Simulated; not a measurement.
**MgSc: single points about a listed cell**

A set of self-consistent runs on MgSc under moves of single atoms, further strains and shifts, swapped elements, distortions that keep the symmetry, to map its energy surface near the listed cell.

Method: DFT PBE, scalar-relativistic, plane waves, PAW.

### 1 Starting point

It takes space group Pm-3m (No. 221, cubic). The conventional cell has a = 3.596 Å, b = 3.596 Å, c = 3.596 Å, α = 90.00°, β = 90.00°, γ = 90.00°. Around Mg (site symmetry m-3m) lie 8 Sc at 3.11 Å. Sc (site symmetry m-3m) is surrounded by 8 Mg at 3.11 Å.

As a file:

```cif
data_structure
_symmetry_space_group_name_H-M 'P 1'
_symmetry_Int_Tables_number 1
_cell_length_a 3.5965
_cell_length_b 3.5965
_cell_length_c 3.5965
_cell_angle_alpha 90.000
_cell_angle_beta 90.000
_cell_angle_gamma 90.000
_cell_volume 46.52
loop_
_atom_site_label
_atom_site_type_symbol
_atom_site_fract_x
_atom_site_fract_y
_atom_site_fract_z
_atom_site_occupancy
Mg1 Mg 0.00000 0.00000 0.00000 1
Sc1 Sc 0.50000 0.50000 0.50000 1
```

The structure comes from the Materials Project (structure only).

### 2 A single atom displaced

Against the listed cell: atom 1 (Mg) moved by 0.09 Å.

Input file input.yaml:

```yaml
crystal:
  lattice:
    - [3.59645124, 0.0, 0.0]
    - [0.0, 3.59645124, 0.0]
    - [0.0, 0.0, 3.59645124]
  atoms:
    - { symbol: Mg, position: [0.004229169, 0.018718452, -0.0160602761] }
    - { symbol: Sc, position: [0.5, 0.5, 0.5] }
basis:
  ecutwfc: 420
kpoints:
  mp_grid: { grid: [10, 10, 10] }
hamiltonian:
  xc: pbe
scf:
  occupations: { method: gaussian, width: 0.1 }
output:
  forces: true
  stress: true
  eigenvalues: true
```

The log of the run, cut to the lines that bear on the results:

```text
Warning: RAYON_NUM_THREADS=1 ignored (pool sized by the plan → 1); use --threads N
[...]
Pseudopotentials: kind: paw
Pseudopotential: Mg, paw, valence charge 10, recommended cutoff 420 eV (normal), Mg.paw
Pseudopotential: Sc, paw, valence charge 11, recommended cutoff 420 eV (normal), Sc.paw
Functional definition: PBE
[...]
Crystal: 2 atoms, lattice volume = 46.518 Å³
Basis set: ecut = 420 eV, 925 PW (Γ), exchange–correlation on 50×50×50 points (8 copies of the dense FFT grid, shifted against one another)
Bands: 15, of which v1, the nominal top of the filled ones, is band 11 counted from 1 (10 counted from 0)
Symmetry: 1 space group operations
Space group: P1 (ITA 1), of the structure as read, at distance tolerance 3.6e-5 Å
k-points: 504 of 1000 (time reversal used)
[...]
SCF iter   1: F=—  HF=-4059.682773 eV  |F-HF|=—  |Δ(HF+E_count)|=         —  Δρ=2.01e-3  dr2=2.92e-3  ethr=1.77e-3  ⟨swp⟩=5.1  Hψ=33302  notcnv=0
[...]
SCF iter   6: F=-4059.681284 eV  HF=-4059.681284 eV  |F-HF|=1.82e-8  |Δ(HF+E_count)|=   1.43e-7  Δρ=5.80e-6  dr2=2.01e-8  ethr=4.76e-10  ⟨swp⟩=3.3  Hψ=28071  notcnv=0
[...]
SCF converged after 6 iterations
Free energy (F): -4059.681284 eV
[...]
E sigma→0 (E₀):  -4059.674742 eV
Entropy (-TS):   -0.013085 eV (-6.543 meV/atom)
Fermi energy:    7.570465 eV
[...]
--- Forces (eV/Å), atoms counted from 1 ---
  atom   1  Mg    -0.05971081    -0.26242352     0.22559902
  atom   2  Sc     0.05971160     0.26242358    -0.22559962
[...]
--- Stress (GPa, compression-positive) ---
        0.230646       0.031000      -0.026653
        0.031000       0.152056      -0.117081
       -0.026653      -0.117081       0.173785
  P = ⅓ Tr σ = 0.1855 GPa (1.855 kbar)
--- Band table (eV; the first three rows and the last of 504) ---
  k-point 0: bands = ["-67.4221", "-42.2393", "-34.1745", "-34.1739", "-34.1733", "-20.8183", "-20.8175", "-20.8173", "1.6212", "7.4604", "7.4609", "9.9475", "9.9524", "9.9548", "12.7567"]
[...]
```

Wall time 31 s (1 thread of an x86-64 CPU, shared host); peak memory 0.69 GiB.

### 3 Substitution of an element, cell strained: Mg → Ba, first probe

Against the listed cell: Ba takes all sites of Mg, and lengths are scaled by 1.143 as a first guess of the size; strain xx, yy, zz, yz, xz, xy = +1.3, +1.3, +1.3, +0.0, +0.0, +0.0 %.

Input file input.yaml:

```yaml
crystal:
  lattice:
    - [4.1643968527, 0.0, 0.0]
    - [0.0, 4.1643968527, 0.0]
    - [0.0, 0.0, 4.1643968527]
  atoms:
    - { symbol: Ba, position: [0.0, 0.0, 0.0] }
    - { symbol: Sc, position: [0.5, 0.5, 0.5] }
basis:
  ecutwfc: 420
kpoints:
  mp_grid: { grid: [4, 4, 4] }
hamiltonian:
  xc: pbe
scf:
  occupations: { method: gaussian, width: 0.1 }
output:
  forces: true
  stress: true
  eigenvalues: true
```

The log of the run, cut to the lines that bear on the results:

```text
Warning: RAYON_NUM_THREADS=1 ignored (pool sized by the plan → 1); use --threads N
[...]
[... 1 set-up line as earlier in the session ...]
Pseudopotential: Ba, paw, valence charge 10, recommended cutoff 420 eV (normal), Ba.paw
[... 2 set-up lines as earlier in the session ...]
[...]
Crystal: 2 atoms, lattice volume = 72.220 Å³
Basis set: ecut = 420 eV, 1365 PW (Γ), exchange–correlation on 60×60×60 points (8 copies of the dense FFT grid, shifted against one another)
Bands: 15, of which v1, the nominal top of the filled ones, is band 11 counted from 1 (10 counted from 0)
Symmetry: 48 space group operations
Space group: Pm-3m (ITA 221), of the structure as read, at distance tolerance 4.2e-5 Å
k-points: 10 of 64
[...]
SCF iter   1: F=—  HF=-8084.377347 eV  |F-HF|=—  |Δ(HF+E_count)|=         —  Δρ=3.90e-3  dr2=1.57e-2  ethr=1.77e-3  ⟨swp⟩=5.6  Hψ=830  notcnv=0
[...]
SCF iter   6: F=-8084.376015 eV  HF=-8084.376015 eV  |F-HF|=7.75e-10  |Δ(HF+E_count)|=   2.62e-7  Δρ=6.23e-6  dr2=4.18e-8  ethr=4.76e-10  ⟨swp⟩=6.5  Hψ=796  notcnv=0
[...]
SCF converged after 6 iterations
Free energy (F): -8084.376015 eV
[...]
E sigma→0 (E₀):  -8084.359327 eV
Entropy (-TS):   -0.033377 eV (-16.688 meV/atom)
Fermi energy:    8.412799 eV
[...]
--- Forces (eV/Å), atoms counted from 1 ---
  atom   1  Ba    -0.00000000     0.00000000     0.00000000
  atom   2  Sc     0.00000000     0.00000000    -0.00000000
[...]
--- Stress (GPa, compression-positive) ---
        1.424599       0.000000       0.000000
        0.000000       1.424599       0.000000
        0.000000       0.000000       1.424599
  P = ⅓ Tr σ = 1.4246 GPa (14.246 kbar)
--- Band table (eV; the first three rows and the last of 10) ---
  k-point 0: bands = ["-41.8686", "-20.4733", "-20.4733", "-20.4733", "-19.2190", "-4.2958", "-4.2958", "-4.2958", "4.7923", "7.4520", "7.4520", "9.6486", "9.6486", "9.6486", "11.4999"]
[...]
```

It took 1.8 s on 1 thread of an x86-64 CPU, shared host; peak memory 0.37 GiB.

### 4 One element swapped, cell strained: Mg → Ba

input.yaml: that of step 3 with these lines changed.

```diff
@@ -11,3 +11,3 @@
 kpoints:
-  mp_grid: { grid: [4, 4, 4] }
+  mp_grid: { grid: [10, 10, 10] }
 hamiltonian:
```

The log of the run, cut to the lines that bear on the results:

```text
Warning: RAYON_NUM_THREADS=1 ignored (pool sized by the plan → 1); use --threads N
[...]
[... 4 set-up lines as earlier in the session ...]
[...]
Crystal: 2 atoms, lattice volume = 72.220 Å³
Basis set: ecut = 420 eV, 1365 PW (Γ), exchange–correlation on 60×60×60 points (8 copies of the dense FFT grid, shifted against one another)
Bands: 15, of which v1, the nominal top of the filled ones, is band 11 counted from 1 (10 counted from 0)
[... 2 set-up lines as earlier in the session ...]
k-points: 56 of 1000
[...]
SCF iter   1: F=—  HF=-8084.436072 eV  |F-HF|=—  |Δ(HF+E_count)|=         —  Δρ=4.10e-3  dr2=1.80e-2  ethr=1.77e-3  ⟨swp⟩=5.7  Hψ=4843  notcnv=0
[...]
SCF iter   7: F=-8084.433631 eV  HF=-8084.433631 eV  |F-HF|=8.36e-10  |Δ(HF+E_count)|=   5.74e-9  Δρ=1.35e-6  dr2=2.13e-9  ethr=4.76e-10  ⟨swp⟩=4.6  Hψ=2961  notcnv=0
[...]
SCF converged after 7 iterations
Free energy (F): -8084.433631 eV
[...]
E sigma→0 (E₀):  -8084.424163 eV
Entropy (-TS):   -0.018938 eV (-9.469 meV/atom)
Fermi energy:    8.406137 eV
[...]
--- Forces (eV/Å), atoms counted from 1 ---
  atom   1  Ba    -0.00000000     0.00000000     0.00000000
  atom   2  Sc     0.00000000    -0.00000000    -0.00000000
[...]
--- Stress (GPa, compression-positive) ---
        1.252284       0.000000       0.000000
        0.000000       1.252284       0.000000
        0.000000       0.000000       1.252284
  P = ⅓ Tr σ = 1.2523 GPa (12.523 kbar)
--- Band table (eV; the first three rows and the last of 56) ---
  k-point 0: bands = ["-41.8865", "-20.4907", "-20.4907", "-20.4907", "-19.2143", "-4.2907", "-4.2907", "-4.2907", "4.7905", "7.4455", "7.4455", "9.6382", "9.6382", "9.6382", "11.4911"]
[...]
```

Run time: 5 s. Hardware: 1 thread of an x86-64 CPU, shared host; peak memory 0.43 GiB.

### 5 Substitution of an element, cell strained: Mg → Ca, first probe

Against the listed cell: Ca takes all sites of Mg, and lengths are scaled by 1.068 as a first guess of the size; strain xx, yy, zz, yz, xz, xy = -3.7, -3.7, -3.7, +0.0, +0.0, +0.0 %.

Input file input.yaml:

```yaml
crystal:
  lattice:
    - [3.6985113564, 0.0, 0.0]
    - [0.0, 3.6985113564, 0.0]
    - [0.0, 0.0, 3.6985113564]
  atoms:
    - { symbol: Ca, position: [0.0, 0.0, 0.0] }
    - { symbol: Sc, position: [0.5, 0.5, 0.5] }
basis:
  ecutwfc: 420
kpoints:
  mp_grid: { grid: [6, 6, 6] }
hamiltonian:
  xc: pbe
scf:
  occupations: { method: gaussian, width: 0.1 }
output:
  forces: true
  stress: true
  eigenvalues: true
```

The log of the run, cut to the lines that bear on the results:

```text
Warning: RAYON_NUM_THREADS=1 ignored (pool sized by the plan → 1); use --threads N
[...]
[... 1 set-up line as earlier in the session ...]
Pseudopotential: Ca, paw, valence charge 10, recommended cutoff 420 eV (normal), Ca.paw
[... 2 set-up lines as earlier in the session ...]
[...]
Crystal: 2 atoms, lattice volume = 50.592 Å³
Basis set: ecut = 420 eV, 1021 PW (Γ), exchange–correlation on 50×50×50 points (8 copies of the dense FFT grid, shifted against one another)
Bands: 15, of which v1, the nominal top of the filled ones, is band 11 counted from 1 (10 counted from 0)
[... 1 set-up line as earlier in the session ...]
Space group: Pm-3m (ITA 221), of the structure as read, at distance tolerance 3.7e-5 Å
k-points: 20 of 216
[...]
SCF iter   1: F=—  HF=-3951.767457 eV  |F-HF|=—  |Δ(HF+E_count)|=         —  Δρ=2.63e-3  dr2=3.00e-3  ethr=1.77e-3  ⟨swp⟩=5.7  Hψ=1736  notcnv=0
[...]
SCF iter   6: F=-3951.767113 eV  HF=-3951.767113 eV  |F-HF|=5.81e-9  |Δ(HF+E_count)|=   6.76e-8  Δρ=7.84e-6  dr2=2.82e-8  ethr=4.76e-10  ⟨swp⟩=5.2  Hψ=1268  notcnv=0
[...]
SCF converged after 6 iterations
Free energy (F): -3951.767113 eV
[...]
E sigma→0 (E₀):  -3951.756641 eV
Entropy (-TS):   -0.020945 eV (-10.472 meV/atom)
Fermi energy:    9.280834 eV
[...]
--- Forces (eV/Å), atoms counted from 1 ---
  atom   1  Ca     0.00000000    -0.00000000    -0.00000000
  atom   2  Sc     0.00000000     0.00000000     0.00000000
[...]
--- Stress (GPa, compression-positive) ---
        9.193602       0.000000       0.000000
        0.000000       9.193602       0.000000
       -0.000000       0.000000       9.193602
  P = ⅓ Tr σ = 9.1936 GPa (91.936 kbar)
--- Band table (eV; the first three rows and the last of 20) ---
  k-point 0: bands = ["-40.4627", "-31.2758", "-19.0860", "-19.0860", "-19.0860", "-12.2927", "-12.2927", "-12.2927", "4.2780", "8.1975", "8.1975", "11.0579", "11.0579", "11.0579", "13.1087"]
[...]
```

It took 1.3 s on 1 thread of an x86-64 CPU, shared host; peak memory 0.35 GiB.

### 6 One element swapped, cell strained: Mg → Ca

input.yaml: that of step 5 with these lines changed.

```diff
@@ -11,3 +11,3 @@
 kpoints:
-  mp_grid: { grid: [6, 6, 6] }
+  mp_grid: { grid: [12, 12, 12] }
 hamiltonian:
@@ -20 +20,2 @@
   eigenvalues: true
+  populations: true
```

The log of the run, cut to the lines that bear on the results:

```text
Warning: RAYON_NUM_THREADS=1 ignored (pool sized by the plan → 1); use --threads N
[...]
[... 4 set-up lines as earlier in the session ...]
[...]
Crystal: 2 atoms, lattice volume = 50.592 Å³
Basis set: ecut = 420 eV, 1021 PW (Γ), exchange–correlation on 50×50×50 points (8 copies of the dense FFT grid, shifted against one another)
Bands: 15, of which v1, the nominal top of the filled ones, is band 11 counted from 1 (10 counted from 0)
[... 2 set-up lines as earlier in the session ...]
k-points: 84 of 1728
[...]
SCF iter   1: F=—  HF=-3951.769275 eV  |F-HF|=—  |Δ(HF+E_count)|=         —  Δρ=3.07e-3  dr2=3.43e-3  ethr=1.77e-3  ⟨swp⟩=5.6  Hψ=7354  notcnv=0
[...]
SCF converged after 6 iterations
Free energy (F): -3951.769151 eV
[...]
E sigma→0 (E₀):  -3951.759213 eV
Entropy (-TS):   -0.019876 eV (-9.938 meV/atom)
Fermi energy:    9.283236 eV
[...]
--- Forces (eV/Å), atoms counted from 1 ---
  atom   1  Ca    -0.00000000    -0.00000000    -0.00000000
  atom   2  Sc     0.00000000     0.00000000    -0.00000000
[...]
--- Stress (GPa, compression-positive) ---
        9.276157       0.000000       0.000000
        0.000000       9.276157       0.000000
        0.000000       0.000000       9.276157
  P = ⅓ Tr σ = 9.2762 GPa (92.762 kbar)
--- Band table (eV; the first three rows and the last of 84) ---
  k-point 0: bands = ["-40.4654", "-31.2846", "-19.0883", "-19.0883", "-19.0883", "-12.3010", "-12.3010", "-12.3010", "4.2782", "8.1962", "8.1962", "11.0571", "11.0571", "11.0571", "13.1044"]
[...]
--- Löwdin populations: 2 sites ---
  site symbol       q [e]
     0     Ca      9.0047
     1     Sc     11.3741
  spilling = 0.029582 (of n_electrons = 21.000000)
```

Wall time 6.1 s (1 thread of an x86-64 CPU, shared host); peak memory 0.4 GiB.

Per atom:

| atom | Löwdin electrons |
| --- | --- |
| Ca1 | 9.00 |
| Sc2 | 11.37 |

The Löwdin counts miss 0.62 of the 21 electrons, which the atomic orbitals do not span, so they are no charges.

### 7 A change within a subgroup

The change: strain xx, yy, zz, yz, xz, xy = -2.8, -1.3, -2.8, +0.0, +0.0, +0.0 %.

Input file input.yaml:

```yaml
crystal:
  lattice:
    - [3.496290073, 0.0, 0.0]
    - [0.0, 3.5502368416, 0.0]
    - [0.0, 0.0, 3.496290073]
  atoms:
    - { symbol: Mg, position: [0.0, 0.0, 0.0] }
    - { symbol: Sc, position: [0.5, 0.5, 0.5] }
basis:
  ecutwfc: 420
kpoints:
  mp_grid: { grid: [10, 10, 10] }
hamiltonian:
  xc: pbe
scf:
  occupations: { method: gaussian, width: 0.1 }
output:
  forces: true
  stress: true
  eigenvalues: true
```

The log of the run, cut to the lines that bear on the results:

```text
Warning: RAYON_NUM_THREADS=1 ignored (pool sized by the plan → 1); use --threads N
[...]
[... 4 set-up lines as earlier in the session ...]
[...]
Crystal: 2 atoms, lattice volume = 43.398 Å³
Basis set: ecut = 420 eV, 847 PW (Γ), exchange–correlation on 48×48×48 points (8 copies of the dense FFT grid, shifted against one another)
Bands: 15, of which v1, the nominal top of the filled ones, is band 11 counted from 1 (10 counted from 0)
Symmetry: 16 space group operations
Space group: P4/mmm (ITA 123), of the structure as read, at distance tolerance 3.5e-5 Å
k-points: 126 of 1000
[...]
SCF iter   1: F=—  HF=-4059.660424 eV  |F-HF|=—  |Δ(HF+E_count)|=         —  Δρ=2.27e-3  dr2=3.05e-3  ethr=1.77e-3  ⟨swp⟩=5.0  Hψ=8325  notcnv=0
[...]
SCF iter   7: F=-4059.658971 eV  HF=-4059.658971 eV  |F-HF|=1.24e-8  |Δ(HF+E_count)|=   1.06e-7  Δρ=6.11e-6  dr2=9.25e-9  ethr=4.76e-10  ⟨swp⟩=4.4  Hψ=5991  notcnv=0
[...]
SCF converged after 7 iterations
Free energy (F): -4059.658971 eV
[...]
E sigma→0 (E₀):  -4059.652846 eV
Entropy (-TS):   -0.012249 eV (-6.125 meV/atom)
Fermi energy:    8.259078 eV
[...]
--- Forces (eV/Å), atoms counted from 1 ---
  atom   1  Mg     0.00000000    -0.00000000    -0.00000000
  atom   2  Sc     0.00000000    -0.00000000    -0.00000000
[...]
--- Stress (GPa, compression-positive) ---
        4.110595       0.000000       0.000000
        0.000000       3.750130       0.000000
        0.000000       0.000000       4.110595
  P = ⅓ Tr σ = 3.9904 GPa (39.904 kbar)
--- Band table (eV; the first three rows and the last of 126) ---
  k-point 0: bands = ["-66.5882", "-41.3463", "-33.3401", "-33.3394", "-33.3394", "-19.9315", "-19.9245", "-19.9245", "2.1186", "8.0964", "8.1160", "10.8408", "10.8408", "10.8950", "13.5502"]
[...]
```

It took 5.6 s on 1 thread of an x86-64 CPU, shared host; peak memory 0.41 GiB.

### 8 A change within the space group

What differs from the listed cell: strain xx, yy, zz, yz, xz, xy = +1.2, +1.2, +1.2, +0.0, +0.0, +0.0 %.

Input file input.yaml:

```yaml
crystal:
  lattice:
    - [3.6403639096, 0.0, 0.0]
    - [0.0, 3.6403639096, 0.0]
    - [0.0, 0.0, 3.6403639096]
  atoms:
    - { symbol: Mg, position: [0.0, 0.0, 0.0] }
    - { symbol: Sc, position: [0.5, 0.5, 0.5] }
basis:
  ecutwfc: 420
kpoints:
  mp_grid: { grid: [12, 12, 12] }
hamiltonian:
  xc: pbe
scf:
  occupations: { method: gaussian, width: 0.1 }
output:
  forces: true
  stress: true
  eigenvalues: true
  populations: true
```

The log of the run, cut to the lines that bear on the results:

```text
Warning: RAYON_NUM_THREADS=1 ignored (pool sized by the plan → 1); use --threads N
[...]
[... 4 set-up lines as earlier in the session ...]
[...]
Crystal: 2 atoms, lattice volume = 48.243 Å³
Basis set: ecut = 420 eV, 949 PW (Γ), exchange–correlation on 50×50×50 points (8 copies of the dense FFT grid, shifted against one another)
Bands: 15, of which v1, the nominal top of the filled ones, is band 11 counted from 1 (10 counted from 0)
[... 1 set-up line as earlier in the session ...]
Space group: Pm-3m (ITA 221), of the structure as read, at distance tolerance 3.6e-5 Å
k-points: 84 of 1728
[...]
SCF iter   1: F=—  HF=-4059.688870 eV  |F-HF|=—  |Δ(HF+E_count)|=         —  Δρ=1.89e-3  dr2=2.66e-3  ethr=1.77e-3  ⟨swp⟩=5.0  Hψ=5531  notcnv=0
[...]
SCF converged after 7 iterations
Free energy (F): -4059.687657 eV
[...]
E sigma→0 (E₀):  -4059.680684 eV
Entropy (-TS):   -0.013946 eV (-6.973 meV/atom)
Fermi energy:    7.229331 eV
[...]
--- Forces (eV/Å), atoms counted from 1 ---
  atom   1  Mg    -0.00000000     0.00000000    -0.00000000
  atom   2  Sc     0.00000000     0.00000000     0.00000000
[...]
--- Stress (GPa, compression-positive) ---
       -1.608702      -0.000000      -0.000000
       -0.000000      -1.608702       0.000000
        0.000000       0.000000      -1.608702
  P = ⅓ Tr σ = -1.6087 GPa (-16.087 kbar)
--- Band table (eV; the first three rows and the last of 84) ---
  k-point 0: bands = ["-67.8460", "-42.6908", "-34.5979", "-34.5979", "-34.5979", "-21.2670", "-21.2670", "-21.2670", "1.3764", "7.1386", "7.1386", "9.4992", "9.4992", "9.4992", "12.2378"]
[...]
--- Löwdin populations: 2 sites ---
  site symbol       q [e]
     0     Mg      9.1391
     1     Sc     11.2123
  spilling = 0.030885 (of n_electrons = 21.000000)
```

Run time: 5.6 s. Hardware: 1 thread of an x86-64 CPU, shared host; peak memory 0.39 GiB.

Per atom:

| atom | Löwdin electrons |
| --- | --- |
| Mg1 | 9.14 |
| Sc2 | 11.21 |

The Löwdin counts miss 0.65 of the 21 electrons, which the atomic orbitals do not span, so they are no charges.

### 9 A change within the space group

The change: strain xx, yy, zz, yz, xz, xy = -2.1, -2.1, -2.1, +0.0, +0.0, +0.0 %.

input.yaml: that of step 8 with these lines changed.

```diff
@@ -2,5 +2,5 @@
   lattice:
-    - [3.6403639096, 0.0, 0.0]
-    - [0.0, 3.6403639096, 0.0]
-    - [0.0, 0.0, 3.6403639096]
+    - [3.5206740124, 0.0, 0.0]
+    - [0.0, 3.5206740124, 0.0]
+    - [0.0, 0.0, 3.5206740124]
   atoms:
@@ -20,2 +20 @@
   eigenvalues: true
-  populations: true
```

The log of the run, cut to the lines that bear on the results:

```text
Warning: RAYON_NUM_THREADS=1 ignored (pool sized by the plan → 1); use --threads N
[...]
[... 4 set-up lines as earlier in the session ...]
[...]
Crystal: 2 atoms, lattice volume = 43.639 Å³
Basis set: ecut = 420 eV, 847 PW (Γ), exchange–correlation on 48×48×48 points (8 copies of the dense FFT grid, shifted against one another)
Bands: 15, of which v1, the nominal top of the filled ones, is band 11 counted from 1 (10 counted from 0)
[... 1 set-up line as earlier in the session ...]
Space group: Pm-3m (ITA 221), of the structure as read, at distance tolerance 3.5e-5 Å
k-points: 84 of 1728
[...]
SCF iter   1: F=—  HF=-4059.665439 eV  |F-HF|=—  |Δ(HF+E_count)|=         —  Δρ=2.33e-3  dr2=3.18e-3  ethr=1.77e-3  ⟨swp⟩=5.0  Hψ=5562  notcnv=0
[...]
SCF iter   7: F=-4059.664089 eV  HF=-4059.664089 eV  |F-HF|=2.06e-9  |Δ(HF+E_count)|=   1.14e-7  Δρ=2.76e-6  dr2=1.37e-9  ethr=4.76e-10  ⟨swp⟩=4.2  Hψ=3766  notcnv=0
[...]
SCF converged after 7 iterations
Free energy (F): -4059.664089 eV
[...]
E sigma→0 (E₀):  -4059.657463 eV
Entropy (-TS):   -0.013254 eV (-6.627 meV/atom)
Fermi energy:    8.201016 eV
[...]
--- Forces (eV/Å), atoms counted from 1 ---
  atom   1  Mg    -0.00000000    -0.00000000     0.00000000
  atom   2  Sc     0.00000000    -0.00000000    -0.00000000
[...]
--- Stress (GPa, compression-positive) ---
        3.653613       0.000000       0.000000
        0.000000       3.653613       0.000000
       -0.000000       0.000000       3.653613
  P = ⅓ Tr σ = 3.6536 GPa (36.536 kbar)
--- Band table (eV; the first three rows and the last of 84) ---
  k-point 0: bands = ["-66.6556", "-41.4216", "-33.4070", "-33.4070", "-33.4070", "-20.0020", "-20.0020", "-20.0020", "2.0772", "8.0532", "8.0532", "10.7828", "10.7828", "10.7828", "13.7081"]
[...]
```

Wall time 3.4 s (1 thread of an x86-64 CPU, shared host); peak memory 0.4 GiB.

### 10 Summary of results

```
step                                         case  energy (meV/atom)  pressure (GPa)  largest force (eV/Å)  gap on the mesh (eV)
   2                      a single atom displaced               +0.0             0.2                  0.35                  0.00
   4  one element swapped, cell strained: Mg → Ba                n/a             1.3                  0.00                  0.00
   6  one element swapped, cell strained: Mg → Ca                n/a             9.3                  0.00                  0.00
   7                   a change within a subgroup              +10.9             4.0                  0.00                  0.00
   8              a change within the space group              -3.0*            -1.6                  0.00                  0.00
   9              a change within the space group              +8.6*             3.7                  0.00                  0.00
```

Energies are counted from step 2, with the smearing taken to zero; a star marks another k mesh, which can shift energies by itself, so starred rows don't rank against the others. Other atoms or functionals have another zero of energy (n/a). A gap of 0.00 means none on the mesh at this level.

In words: Among the distorted cells of the listed formula and level the largest force, 0.35 eV/Å, comes in step 2, shared by 2 atoms. The pressure is 4.0 GPa in the smallest cell and -1.6 GPa in the largest; between them shape and moved atoms count too. The distorted cells of the listed formula and level show no gap on the mesh.
